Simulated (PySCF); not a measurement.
**hexafluoroethane (C₂F₆): NMR shifts and electronic excitations in gas and solvents**

Aim: compute the NMR shifts and electronic excitations of hexafluoroethane (C₂F₆) (`FC(F)(F)C(F)(F)F`), and see what a dielectric continuum does where one was used.

Computed with PySCF 2.14.0, with density-fitted response routines of our own, on a single molecule, in the gas phase or a continuum. Atoms count from 0, in the outputs and in this text.

**What was measured.**

M. E. Harding, PhD thesis, Mainz 2008 (Harding, Lenhart, Auer, Gauss, JCP 2008, 128, 244111) reports, for the gas: 19F shielding of F0, F2, F3, F5, F6, F7 282.6 ppm.

Muller, Mokrushina, Arlt, J. Chem. Eng. Data 57 (2012) 1231, supporting information reports: dipole moment (phase not stated) 0 D.

From NIST CCCBDB Release 22 (SRD 101), experimental polarizabilities, for the gas: polarisability 4.668 Å³.

The results are compared with them further down.

### Step 1. Starting geometry

8 atoms, charge 0, multiplicity 1; geometry from: GFN2-xTB. The atoms were then displaced at random by about 0.01 Å, so the start is not that level's minimum.

Bonds of the start (Å): F0–C1 1.34, C1–F2 1.32, C1–F3 1.33, C1–C4 1.56, C4–F5 1.33, C4–F6 1.32, C4–F7 1.33.

### Step 2. Geometry optimisation at PBE0-D3(BJ)/def2-TZVP

Job settings and geometry (Å):

```
{"job": {"xc": "PBE0", "basis": "def2-TZVP", "d3": "d3bj", "grid": 2, "shake": 0.01, "kind": "geom"}, "charge": 0, "multiplicity": 1}
F      1.419820    -0.317880    -1.027570
C      0.762510    -0.073700     0.112620
F      1.240060     1.036530     0.647360
F      1.049880    -1.081030     0.931630
C     -0.768570     0.065980    -0.132890
F     -1.024350     1.089550    -0.945340
F     -1.246850    -1.039790    -0.659910
F     -1.377370     0.301190     1.021650
```

Launch:

```sh
$ OMP_NUM_THREADS=1 python probes_run.py task.json out
```

One launch serves the whole session: the jobs run in the order shown.

Log:

```text
step   0  E = -674.93599262  max force = 0.018567
step   1  E = -674.93260541  max force = 0.026516
step   2  E = -674.93655812  max force = 0.006101
step   3  E = -674.93718336  max force = 0.004283
step   4  E = -674.93727846  max force = 0.001967
step   5  E = -674.93728813  max force = 0.000646
step   6  E = -674.93729143  max force = 0.000326
optimisation converged
```

It took 3.2 min on 1 thread of Arm Neoverse V1, shared host; peak memory 1.1 GiB.

Step by step: (the energy doesn't fall at every step)

| step | energy from step 0 (eV) | largest force component (eV/Å) |
| --- | --- | --- |
| 0 | 0.0000 | 0.9548 |
| 1 | 0.0922 | 1.3635 |
| 2 | -0.0154 | 0.3137 |
| 3 | -0.0324 | 0.2202 |
| 4 | -0.0350 | 0.1011 |
| 5 | -0.0353 | 0.0332 |
| 6 | -0.0353 | 0.0168 |

Close pairs (by a distance rule), those that changed most:

```csv
bond,before (Å),after (Å),change (Å)
F0–C1,1.339,1.325,-0.014
C4–F6,1.315,1.325,+0.010
C1–C4,1.557,1.549,-0.008
C4–F5,1.332,1.325,-0.006
C1–F3,1.330,1.325,-0.005
C1–F2,1.322,1.325,+0.004
C4–F7,1.326,1.325,-0.001
```

The next job starts from the end point, and lists it.

```
                         at the end point                value
  point group (found at 0.08 Å tolerance)                  D3d
rotational constants (GHz, main isotopes)  2.852, 1.847, 1.847
                        dipole moment (D)                 0.01
```

### Step 3. Nuclear shieldings: PBE0/pcSseg-2

Job settings and geometry (Å):

```
{"job": {"kind": "nmr", "xc": "PBE0", "basis": "pcSseg-2"}, "charge": 0, "multiplicity": 1}
F     -0.166395     0.513058    -1.667093
C      0.494050     0.077623    -0.604420
F      1.444096     0.948828    -0.295982
F      1.051765    -1.090598    -0.887623
C     -0.479348    -0.081806     0.590228
F     -1.055529     1.081049     0.858075
F     -1.415043    -0.971752     0.292837
F      0.186763    -0.493049     1.659698
```

With the program's defaults for keys left out, this is: GIAO PBE0/pcSseg-2 NMR shielding, non-relativistic, gas phase.

Log:

```text
coarse grid: 8688 points
cycle   1  E = -674.6884615365  dE =  1.592e+00  |g| = 1.250e+00  |ddm| = 2.001e+00
cycle   2  E = -674.3415520424  dE =  3.469e-01  |g| = 2.019e+00  |ddm| = 1.213e+00
cycle   3  E = -674.9328780680  dE = -5.913e-01  |g| = 4.040e-02  |ddm| = 7.496e-01
cycle   4  E = -674.9330821420  dE = -2.041e-04  |g| = 1.834e-02  |ddm| = 2.775e-02
cycle   5  E = -674.9331238288  dE = -4.169e-05  |g| = 2.703e-03  |ddm| = 8.023e-03
cycle   6  E = -674.9331250673  dE = -1.239e-06  |g| = 6.092e-04  |ddm| = 1.990e-03
final grid: 92040 points
cycle   7  E = -674.9255356967  dE = -1.087e-04  |g| = 4.074e-03  |ddm| = 3.017e-02
cycle   8  E = -674.9255335615  dE =  2.135e-06  |g| = 5.742e-03  |ddm| = 3.954e-03
cycle   9  E = -674.9255384725  dE = -4.911e-06  |g| = 2.733e-04  |ddm| = 2.093e-03
cycle  10  E = -674.9255384810  dE = -8.565e-09  |g| = 1.193e-04  |ddm| = 1.819e-04
cycle  11  E = -674.9255384832  dE = -2.196e-09  |g| = 2.549e-05  |ddm| = 6.893e-05
cycle  12  E = -674.9255384833  dE = -6.639e-11  |g| = 1.178e-05  |ddm| = 1.420e-05
converged SCF energy = -674.9255384833

GIAO shielding tensors (ppm)
atom      isotropic    diamagn.    paramagn.     s11        s22        s33       span
  0 F      271.979     467.098    -195.118    196.851    270.488    348.598    151.747
  1 C       57.518     242.002    -184.483     43.044     64.734     64.777     21.733
  2 F      271.694     467.106    -195.413    196.339    269.902    348.840    152.502
  3 F      271.824     467.087    -195.263    196.543    270.211    348.718    152.174
  4 C       57.491     241.994    -184.503     43.034     64.701     64.739     21.704
  5 F      271.812     467.147    -195.334    196.535    270.217    348.684    152.150
  6 F      271.824     467.130    -195.306    196.577    270.165    348.731    152.154
  7 F      271.696     467.135    -195.439    196.333    269.984    348.771    152.438
```

Wall time 43 s (1 thread of Arm Neoverse V1, shared host); peak memory 1.2 GiB.

Shifts follow as δ = σ(reference) − σ, with reference shieldings (ppm) from runs at the same level and on the same kind of geometry: 13C TMS 186.0, 19F CFCl3 174.3. The references are single molecules in the gas phase, so shifts against H2O, NH3, PH3, H3PO4 or CFCl3 are not on the usual liquid scales and can be off by tens of ppm. Atoms listed in one row are averaged.

| atoms | environment | σ (ppm) | δ (ppm) | measured |
| --- | --- | --- | --- | --- |
| C1, C4 | CF3 carbon | 57.5 | 128.5 | – |
| F0, F2, F3, F5, F6, F7 | fluorine of a CF3 group | 271.8 | -97.5 | 282.6 (σ) |

Measured values: gas, 300 K; M. E. Harding, PhD thesis, Mainz 2008 (Harding, Lenhart, Auer, Gauss, JCP 2008, 128, 244111). (σ) marks an absolute shielding.

The run also stored atomic charges by several schemes (e):

| atoms | Mulliken | IAO | Hirshfeld | ESP fit |
| --- | --- | --- | --- | --- |
| F0, F2, F3, F5, F6, F7 | -0.22 | -0.26 | -0.08 | -0.10 |
| C1, C4 | 0.65 | 0.79 | 0.23 | 0.31 |

Mayer bond orders: F0–C1 1.06, C1–F2 1.06, C1–F3 1.06, C1–C4 0.93, C4–F5 1.06, C4–F6 1.06, C4–F7 1.06.

### Step 4. Shielding tensors: KT3/pcSseg-2

Same as in step 3 but for these lines:

```diff
@@ -1,2 +1,2 @@
-{"job": {"kind": "nmr", "xc": "PBE0", "basis": "pcSseg-2"}, "charge": 0, "multiplicity": 1}
+{"job": {"kind": "nmr", "xc": "KT3", "basis": "pcSseg-2", "pop": false}, "charge": 0, "multiplicity": 1}
 F     -0.166395     0.513058    -1.667093
```

With the program's defaults for keys left out, this is: GIAO KT3/pcSseg-2 NMR shielding, non-relativistic, gas phase.

Log:

```text
coarse grid: 8688 points
cycle   1  E = -683.4289686556  dE =  1.590e+00  |g| = 1.540e+00  |ddm| = 1.980e+00
cycle   2  E = -682.3529696722  dE =  1.076e+00  |g| = 3.112e+00  |ddm| = 1.718e+00
cycle   3  E = -683.7705044480  dE = -1.418e+00  |g| = 1.196e-01  |ddm| = 1.248e+00
cycle   4  E = -683.7725058055  dE = -2.001e-03  |g| = 5.872e-02  |ddm| = 1.249e-01
cycle   5  E = -683.7731638134  dE = -6.580e-04  |g| = 7.199e-03  |ddm| = 4.451e-02
cycle   6  E = -683.7731704787  dE = -6.665e-06  |g| = 1.426e-03  |ddm| = 3.132e-03
final grid: 92040 points
cycle   7  E = -683.7589974255  dE = -4.629e-04  |g| = 4.567e-02  |ddm| = 1.153e-01
cycle   8  E = -683.7584080712  dE =  5.894e-04  |g| = 7.790e-02  |ddm| = 4.150e-02
cycle   9  E = -683.7592686352  dE = -8.606e-04  |g| = 4.620e-03  |ddm| = 2.853e-02
cycle  10  E = -683.7592726886  dE = -4.053e-06  |g| = 4.961e-04  |ddm| = 3.030e-03
cycle  11  E = -683.7592727209  dE = -3.231e-08  |g| = 1.730e-04  |ddm| = 3.079e-04
cycle  12  E = -683.7592727250  dE = -4.034e-09  |g| = 5.851e-05  |ddm| = 9.463e-05
cycle  13  E = -683.7592727255  dE = -5.114e-10  |g| = 4.022e-06  |ddm| = 2.513e-05
converged SCF energy = -683.7592727255

GIAO shielding tensors (ppm)
atom      isotropic    diamagn.    paramagn.     s11        s22        s33       span
  0 F      260.709     469.140    -208.431    187.600    253.805    340.722    153.123
  1 C       56.351     243.655    -187.305     39.847     64.584     64.622     24.775
  2 F      260.425     469.149    -208.725    187.094    253.214    340.966    153.872
  3 F      260.558     469.127    -208.569    187.300    253.529    340.845    153.544
  4 C       56.324     243.638    -187.314     39.835     64.552     64.587     24.751
  5 F      260.546     469.193    -208.647    187.290    253.539    340.808    153.519
  6 F      260.557     469.175    -208.617    187.332    253.482    340.857    153.525
  7 F      260.429     469.179    -208.750    187.086    253.307    340.894    153.808
```

Wall time 47 s (1 thread of Arm Neoverse V1, shared host); peak memory 0.91 GiB.

In short: δ C1 126.9, F0 -115.1 ppm (means over like atoms).

### Step 5. Shielding tensors: wB97X-D/pcSseg-2

Same as in step 4 but for these lines:

```diff
@@ -1,2 +1,2 @@
-{"job": {"kind": "nmr", "xc": "KT3", "basis": "pcSseg-2", "pop": false}, "charge": 0, "multiplicity": 1}
+{"job": {"kind": "nmr", "xc": "wB97X-D", "basis": "pcSseg-2", "pop": false}, "charge": 0, "multiplicity": 1}
 F     -0.166395     0.513058    -1.667093
```

With the program's defaults for keys left out, this is: GIAO wB97X-D/pcSseg-2 NMR shielding, non-relativistic, gas phase.

Log:

```text
coarse grid: 8688 points
cycle   1  E = -675.0695182368  dE =  1.703e+00  |g| = 1.389e+00  |ddm| = 1.978e+00
cycle   2  E = -674.9465565837  dE =  1.230e-01  |g| = 1.773e+00  |ddm| = 1.202e+00
cycle   3  E = -675.3870372219  dE = -4.405e-01  |g| = 6.138e-02  |ddm| = 6.242e-01
cycle   4  E = -675.3876087702  dE = -5.715e-04  |g| = 2.249e-02  |ddm| = 4.125e-02
cycle   5  E = -675.3876908308  dE = -8.206e-05  |g| = 2.814e-03  |ddm| = 1.453e-02
cycle   6  E = -675.3876933756  dE = -2.545e-06  |g| = 8.376e-04  |ddm| = 3.455e-03
final grid: 92040 points
cycle   7  E = -675.3823227772  dE = -2.687e-04  |g| = 1.398e-02  |ddm| = 4.444e-02
cycle   8  E = -675.3823252356  dE = -2.458e-06  |g| = 1.327e-02  |ddm| = 8.412e-03
cycle   9  E = -675.3823455277  dE = -2.029e-05  |g| = 1.431e-03  |ddm| = 4.061e-03
cycle  10  E = -675.3823458766  dE = -3.488e-07  |g| = 3.176e-04  |ddm| = 7.609e-04
cycle  11  E = -675.3823458931  dE = -1.652e-08  |g| = 2.768e-05  |ddm| = 2.226e-04
cycle  12  E = -675.3823458932  dE = -1.746e-10  |g| = 5.469e-06  |ddm| = 3.533e-05
converged SCF energy = -675.3823458932

GIAO shielding tensors (ppm)
atom      isotropic    diamagn.    paramagn.     s11        s22        s33       span
  0 F      275.129     466.712    -191.583    199.943    273.977    351.467    151.524
  1 C       57.369     241.953    -184.584     43.161     64.450     64.496     21.335
  2 F      274.846     466.723    -191.877    199.427    273.403    351.709    152.281
  3 F      274.979     466.704    -191.724    199.638    273.706    351.593    151.955
  4 C       57.342     241.949    -184.607     43.153     64.416     64.457     21.305
  5 F      274.968     466.757    -191.789    199.628    273.715    351.561    151.932
  6 F      274.974     466.741    -191.766    199.664    273.663    351.596    151.932
  7 F      274.849     466.746    -191.897    199.424    273.476    351.646    152.222
```

Wall time 51 s (1 thread of Arm Neoverse V1, shared host); peak memory 1.2 GiB.

In short: δ C1 128.9, F0 -90.0 ppm (means over like atoms).

### Step 6. Nuclear shieldings: B97-2/pcSseg-2

Same as in step 5 but for these lines:

```diff
@@ -1,2 +1,2 @@
-{"job": {"kind": "nmr", "xc": "wB97X-D", "basis": "pcSseg-2", "pop": false}, "charge": 0, "multiplicity": 1}
+{"job": {"kind": "nmr", "xc": "B97-2", "basis": "pcSseg-2", "pop": false}, "charge": 0, "multiplicity": 1}
 F     -0.166395     0.513058    -1.667093
```

With the program's defaults for keys left out, this is: GIAO B97-2/pcSseg-2 NMR shielding, non-relativistic, gas phase.

Log:

```text
coarse grid: 8688 points
cycle   1  E = -675.1150745429  dE =  1.585e+00  |g| = 1.318e+00  |ddm| = 1.999e+00
cycle   2  E = -674.6896538293  dE =  4.254e-01  |g| = 2.185e+00  |ddm| = 1.268e+00
cycle   3  E = -675.3811829444  dE = -6.915e-01  |g| = 3.577e-02  |ddm| = 8.057e-01
cycle   4  E = -675.3813623592  dE = -1.794e-04  |g| = 1.289e-02  |ddm| = 2.853e-02
cycle   5  E = -675.3813851480  dE = -2.279e-05  |g| = 1.322e-03  |ddm| = 6.639e-03
cycle   6  E = -675.3813853337  dE = -1.857e-07  |g| = 6.003e-04  |ddm| = 9.140e-04
final grid: 92040 points
cycle   7  E = -675.3625487511  dE = -1.072e-04  |g| = 1.404e-02  |ddm| = 4.163e-02
cycle   8  E = -675.3625236608  dE =  2.509e-05  |g| = 1.921e-02  |ddm| = 1.013e-02
cycle   9  E = -675.3625729956  dE = -4.933e-05  |g| = 1.200e-03  |ddm| = 6.376e-03
cycle  10  E = -675.3625732544  dE = -2.588e-07  |g| = 1.196e-04  |ddm| = 6.876e-04
cycle  11  E = -675.3625732563  dE = -1.942e-09  |g| = 2.520e-05  |ddm| = 6.078e-05
cycle  12  E = -675.3625732564  dE = -6.230e-11  |g| = 1.384e-05  |ddm| = 1.419e-05
converged SCF energy = -675.3625732564

GIAO shielding tensors (ppm)
atom      isotropic    diamagn.    paramagn.     s11        s22        s33       span
  0 F      273.675     467.731    -194.056    199.355    271.226    350.444    151.089
  1 C       58.130     242.345    -184.215     43.616     65.367     65.408     21.792
  2 F      273.395     467.739    -194.343    198.854    270.649    350.683    151.829
  3 F      273.526     467.720    -194.194    199.058    270.957    350.564    151.506
  4 C       58.104     242.340    -184.236     43.607     65.334     65.371     21.764
  5 F      273.514     467.782    -194.267    199.048    270.964    350.531    151.483
  6 F      273.523     467.764    -194.240    199.089    270.906    350.575    151.486
  7 F      273.398     467.769    -194.371    198.847    270.733    350.615    151.768
```

It took 37 s on 1 thread of Arm Neoverse V1, shared host; peak memory 1.2 GiB.

In short: δ C1 127.3, F0 -97.5 ppm (means over like atoms).

### Step 7. Nuclear shieldings: WP04/pcSseg-2 in chloroform

Same as in step 6 but for these lines:

```diff
@@ -1,2 +1,2 @@
-{"job": {"kind": "nmr", "xc": "B97-2", "basis": "pcSseg-2", "pop": false}, "charge": 0, "multiplicity": 1}
+{"job": {"kind": "nmr", "xc": "WP04", "basis": "pcSseg-2", "pop": false, "solvent": "chloroform"}, "charge": 0, "multiplicity": 1}
 F     -0.166395     0.513058    -1.667093
```

With the program's defaults for keys left out, this is: GIAO WP04/pcSseg-2 NMR shielding, non-relativistic, IEF-PCM chloroform.

Log:

```text
coarse grid: 8688 points
cycle   1  E = -686.7986676799  dE =  1.653e+00  |g| = 1.849e+00  |ddm| = 1.992e+00
cycle   2  E = -685.7158873386  dE =  1.083e+00  |g| = 3.320e+00  |ddm| = 1.778e+00
cycle   3  E = -687.2642150156  dE = -1.548e+00  |g| = 1.448e-01  |ddm| = 1.264e+00
cycle   4  E = -687.2675678968  dE = -3.353e-03  |g| = 5.603e-02  |ddm| = 1.170e-01
cycle   5  E = -687.2681508374  dE = -5.829e-04  |g| = 6.624e-03  |ddm| = 3.343e-02
cycle   6  E = -687.2681559861  dE = -5.149e-06  |g| = 7.748e-04  |ddm| = 2.105e-03
final grid: 92040 points
cycle   7  E = -687.2477360405  dE = -1.581e-04  |g| = 5.300e-03  |ddm| = 3.840e-02
cycle   8  E = -687.2477306882  dE =  5.352e-06  |g| = 8.181e-03  |ddm| = 4.569e-03
cycle   9  E = -687.2477398004  dE = -9.112e-06  |g| = 3.795e-04  |ddm| = 2.784e-03
cycle  10  E = -687.2477398194  dE = -1.892e-08  |g| = 1.786e-04  |ddm| = 3.050e-04
cycle  11  E = -687.2477398249  dE = -5.500e-09  |g| = 2.398e-05  |ddm| = 1.028e-04
cycle  12  E = -687.2477398249  dE = -6.526e-11  |g| = 1.274e-05  |ddm| = 1.307e-05
converged SCF energy = -687.2477398249

GIAO shielding tensors (ppm)
atom      isotropic    diamagn.    paramagn.     s11        s22        s33       span
  0 F      267.046     470.350    -203.304    188.080    257.996    355.062    166.982
  1 C       41.601     241.847    -200.246     26.394     49.183     49.227     22.834
  2 F      266.762     470.361    -203.599    187.566    257.402    355.319    167.753
  3 F      266.910     470.345    -203.435    187.789    257.735    355.205    167.415
  4 C       41.570     241.835    -200.265     26.381     49.146     49.185     22.804
  5 F      266.892     470.397    -203.505    187.770    257.740    355.167    167.397
  6 F      266.881     470.374    -203.493    187.796    257.652    355.195    167.399
  7 F      266.781     470.389    -203.608    187.568    257.513    355.262    167.694
```

Run time: 38 s. Hardware: 1 thread of Arm Neoverse V1, shared host; peak memory 1.2 GiB.

Key values: δ C1 133.5, F0 -87.9 ppm (means over like atoms).

### Step 8. Shielding tensors: wB97X-D/pcSseg-2 in chloroform

Same as in step 7 but for these lines:

```diff
@@ -1,2 +1,2 @@
-{"job": {"kind": "nmr", "xc": "WP04", "basis": "pcSseg-2", "pop": false, "solvent": "chloroform"}, "charge": 0, "multiplicity": 1}
+{"job": {"kind": "nmr", "xc": "wB97X-D", "basis": "pcSseg-2", "pop": false, "solvent": "chloroform"}, "charge": 0, "multiplicity": 1}
 F     -0.166395     0.513058    -1.667093
```

Level: GIAO wB97X-D/pcSseg-2 NMR shielding, non-relativistic, IEF-PCM chloroform.

Log:

```text
coarse grid: 8688 points
cycle   1  E = -675.0735701336  dE =  1.699e+00  |g| = 1.381e+00  |ddm| = 1.977e+00
cycle   2  E = -674.9622068650  dE =  1.114e-01  |g| = 1.742e+00  |ddm| = 1.173e+00
cycle   3  E = -675.3878397376  dE = -4.256e-01  |g| = 6.212e-02  |ddm| = 6.042e-01
cycle   4  E = -675.3884209329  dE = -5.812e-04  |g| = 2.227e-02  |ddm| = 4.124e-02
cycle   5  E = -675.3885027429  dE = -8.181e-05  |g| = 2.700e-03  |ddm| = 1.471e-02
cycle   6  E = -675.3885052010  dE = -2.458e-06  |g| = 7.721e-04  |ddm| = 3.449e-03
final grid: 92040 points
cycle   7  E = -675.3831191336  dE = -2.685e-04  |g| = 1.397e-02  |ddm| = 4.442e-02
cycle   8  E = -675.3831215083  dE = -2.375e-06  |g| = 1.329e-02  |ddm| = 8.415e-03
cycle   9  E = -675.3831418911  dE = -2.038e-05  |g| = 1.384e-03  |ddm| = 4.044e-03
cycle  10  E = -675.3831422199  dE = -3.288e-07  |g| = 3.123e-04  |ddm| = 7.352e-04
cycle  11  E = -675.3831422360  dE = -1.613e-08  |g| = 2.703e-05  |ddm| = 2.181e-04
cycle  12  E = -675.3831422362  dE = -1.728e-10  |g| = 3.904e-06  |ddm| = 3.640e-05
converged SCF energy = -675.3831422362

GIAO shielding tensors (ppm)
atom      isotropic    diamagn.    paramagn.     s11        s22        s33       span
  0 F      275.444     466.821    -191.377    200.221    274.252    351.859    151.638
  1 C       57.368     241.795    -184.427     43.201     64.428     64.473     21.272
  2 F      275.172     466.834    -191.661    199.716    273.693    352.108    152.392
  3 F      275.305     466.815    -191.510    199.928    273.993    351.993    152.065
  4 C       57.340     241.791    -184.450     43.194     64.391     64.435     21.241
  5 F      275.292     466.869    -191.577    199.914    274.002    351.959    152.045
  6 F      275.288     466.850    -191.562    199.935    273.941    351.988    152.052
  7 F      275.187     466.859    -191.672    199.728    273.778    352.054    152.326
```

Wall time 49 s (1 thread of Arm Neoverse V1, shared host); peak memory 1.2 GiB.

In short: δ C1 129.8, F0 -88.1 ppm (means over like atoms).

(Part 1 of 2 ends here.)
